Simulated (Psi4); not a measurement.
# wB97M-V/def2-SVP run of CBrF3 (bromofluoroform)

What is the vertical singlet–triplet gap of CBrF3 (bromofluoroform) at wB97M-V/def2-SVP? Input form: an ASE script.

The results are computed with Psi4 1.11.

2 further runs of the same task are left out: 2 set aside as unsound or not needed.

**Measured values to compare with.**

From NIST CCCBDB, for the gas: dipole moment 0.64 D.

The results are compared with them further down.

## Step 1: Starting point

CBrF3: 5 atoms, total charge 0, spin state singlet. As SMILES, `FC(F)(F)Br`. Geometry: relaxed at PBE0-D4/def2-TZVP.

Bond lengths: F1–C2 1.321 Å, C2–F3 1.321 Å, C2–F4 1.321 Å, C2–Br5 1.931 Å. Angles: F1–C2–F3 108.8°, F1–C2–F4 108.8°, F1–C2–Br5 110.1°, F3–C2–F4 108.8°, F3–C2–Br5 110.1°, F4–C2–Br5 110.1°.

## Step 2: A single-point energy at wB97M-V/def2-SVP

The input, cbrf3.xyz:

```xyz
5
CBrF3
F      0.037000     0.053990     1.362470
C      0.040800    -0.093400     0.049910
F     -0.703820    -1.138350    -0.263400
F      1.279480    -0.318030    -0.349770
Br    -0.653460     1.495800    -0.799190
```

The input, run.py:

```python
import numpy as np
from ase.calculators.psi4 import Psi4
from ase.io import read

mol = read('cbrf3.xyz')
calc = Psi4(atoms=mol, method='wb97m-v', basis='def2-SVP', memory='2200MB', num_threads=1, charge=0, multiplicity=1, label='cbrf3')
calc.psi4.set_options({'puream': True, 'e_convergence': 1e-09, 'd_convergence': 1e-08, 'scf_type': 'pk', 'dft_radial_points': 99, 'dft_spherical_points': 590})
mol.calc = calc

print(f'energy: {mol.get_potential_energy():.6f} eV')
```

Run with:

```bash
python run.py
```

cbrf3.dat:

```text
[...]
  Running in c1 symmetry.
[...]
  Nuclear repulsion =  368.321308079113521
[...]
  Multiplicity = 1
[...]
  Nalpha       = 34
  Nbeta        = 34
[...]
    Number of basis functions: 88
[...]
   @RKS iter   1: -2910.61295346708903   -1.29782e+00   1.57346e-02 ADIIS/DIIS
[...]
   @RKS iter  11: -2910.99337886618696   -4.54747e-12   3.28861e-09 DIIS
[...]
    Orbital Energies [Eh]
    ---------------------
    Doubly Occupied:
       1A   -483.476004     2A    -62.810190     3A    -56.515424
       4A    -56.511825     5A    -56.511825     6A    -24.972357
       7A    -24.972301     8A    -24.972297     9A    -10.665440
      10A     -8.918499    11A     -6.709638    12A     -6.695297
      13A     -6.695297    14A     -2.790431    15A     -2.786329
      16A     -2.786329    17A     -2.775208    18A     -2.775208
      19A     -1.472399    20A     -1.375599    21A     -1.375597
      22A     -0.957273    23A     -0.825624    24A     -0.741599
      25A     -0.741599    26A     -0.703174    27A     -0.610692
      28A     -0.610691    29A     -0.573792    30A     -0.573792
      31A     -0.547600    32A     -0.495186    33A     -0.416843
      34A     -0.416842
[...]
  @RKS Final Energy: -2910.99337886618696
   => Energetics <=
    Nuclear Repulsion Energy =            368.3213080791135212
    One-Electron Energy =               -4783.1969500126515413
    Two-Electron Energy =                1603.6645209631356011
    DFT Exchange-Correlation Energy =    -100.0626948837164178
    Empirical Dispersion Energy =           0.0000000000000000
    VV10 Nonlocal Energy =                  0.2804369879318114
    Total Energy =                      -2910.9933788661869585
[...]
 Multipole Moments:
 ------------------------------------------------------------------------------------
     Multipole            Electronic (a.u.)      Nuclear  (a.u.)        Total (a.u.)
 ------------------------------------------------------------------------------------
 L = 1.  Multiply by 2.5417464519 to convert [e a0] to [Debye]
 Dipole X            :         -1.9827609            1.9269298           -0.0558311
 Dipole Y            :          4.5386095           -4.4108287            0.1277808
 Dipole Z            :         -2.4249611            2.3566745           -0.0682866
 Magnitude           :                                                    0.1552679
[...]
```

The script printed:

```text
energy: -79212.164547 eV
```

Wall time 36 s (1 thread of Intel Xeon 6975P-C (Granite Rapids), shared host); peak memory 1.1 GiB.

## Step 3: The triplet at the same level

cbrf3.xyz is that of step 2.

The input, run.py:

```python
import numpy as np
from ase.calculators.psi4 import Psi4
from ase.io import read

atoms = read('cbrf3.xyz')
calc = Psi4(atoms=atoms, method='wb97m-v', basis='def2-SVP', memory='2200MB', num_threads=1, charge=0, multiplicity=3, label='calc', reference='uks')
calc.psi4.set_options({'puream': True, 'e_convergence': 1e-09, 'd_convergence': 1e-08, 'scf_type': 'pk', 'dft_radial_points': 99, 'dft_spherical_points': 590, 'maxiter': 100})
atoms.calc = calc

print(f'energy: {atoms.get_potential_energy():.6f} eV')
```

Run with:

```bash
python run.py
```

calc.dat:

```text
[...]
  Running in c1 symmetry.
[...]
  Nuclear repulsion =  368.321308079113521
[...]
  Multiplicity = 3
[...]
  Nalpha       = 35
  Nbeta        = 33
[...]
    Number of basis functions: 88
[...]
   @UKS iter   1: -2910.49911174043382   -1.18398e+00   1.44674e-02 ADIIS/DIIS
[...]
   @UKS iter  17: -2910.76371100739198   -5.45697e-12   9.80936e-09 DIIS
[...]
   @S^2 Observed:                2.003140085E+00
[...]
    Orbital Energies [Eh]
    ---------------------
    Alpha Occupied:
       1A   -483.525471     2A    -62.857088     3A    -56.565187
       4A    -56.560157     5A    -56.557823     6A    -24.939616
       7A    -24.934338     8A    -24.931658     9A    -10.540365
      10A     -8.967307    11A     -6.761871    12A     -6.746462
      13A     -6.739655    14A     -2.842333    15A     -2.838969
      16A     -2.834162    17A     -2.822787    18A     -2.822456
      19A     -1.433003    20A     -1.340715    21A     -1.336554
      22A     -0.995712    23A     -0.799835    24A     -0.705634
      25A     -0.702776    26A     -0.695172    27A     -0.581418
      28A     -0.580400    29A     -0.549746    30A     -0.543516
      31A     -0.514975    32A     -0.509439    33A     -0.493445
      34A     -0.453788    35A     -0.188401
[...]
  @UKS Final Energy: -2910.76371100739198
   => Energetics <=
    Nuclear Repulsion Energy =            368.3213080791135212
    One-Electron Energy =               -4782.8435812791549324
    Two-Electron Energy =                1603.6094750611594009
    DFT Exchange-Correlation Energy =    -100.1316305041110297
    Empirical Dispersion Energy =           0.0000000000000000
    VV10 Nonlocal Energy =                  0.2807176356004285
    Total Energy =                      -2910.7637110073924305
[...]
 Multipole Moments:
 ------------------------------------------------------------------------------------
     Multipole            Electronic (a.u.)      Nuclear  (a.u.)        Total (a.u.)
 ------------------------------------------------------------------------------------
 L = 1.  Multiply by 2.5417464519 to convert [e a0] to [Debye]
 Dipole X            :         -2.1676539            1.9269298           -0.2407241
 Dipole Y            :          4.9805748           -4.4108287            0.5697462
 Dipole Z            :         -2.6614067            2.3566745           -0.3047322
 Magnitude           :                                                    0.6895074
[...]
```

The script printed:

```text
energy: -79205.914966 eV
```

It took 62 s on 1 thread of Intel Xeon 6975P-C (Granite Rapids), shared host; peak memory 1.1 GiB.

## Step 4: Summary of results

At wB97M-V/def2-SVP:

| quantity | value |
| --- | --- |
| singlet: total energy | -2910.99338 Eh |
| singlet: dipole moment | 0.39 D |
| singlet: HOMO energy | -11.34 eV |
| singlet: LUMO energy | 1.79 eV |
| singlet: HOMO–LUMO gap | 13.13 eV |
| triplet: total energy | -2910.76371 Eh |
| triplet: dipole moment | 1.75 D |
| triplet: HOMO energy (highest over α and β) | -5.13 eV |
| triplet: LUMO energy (lowest over α and β) | -4.50 eV |
| triplet: ⟨S²⟩ | 2.003 |
| vertical energy of the triplet above the singlet | 6.250 eV |

In words: At this shape the triplet lies 6.25 eV (603 kJ/mol) above the singlet. At wB97M-V/def2-SVP: The measured dipole moment is 0.64 D (NIST CCCBDB); the computed value is 0.25 D (38 %) too low.
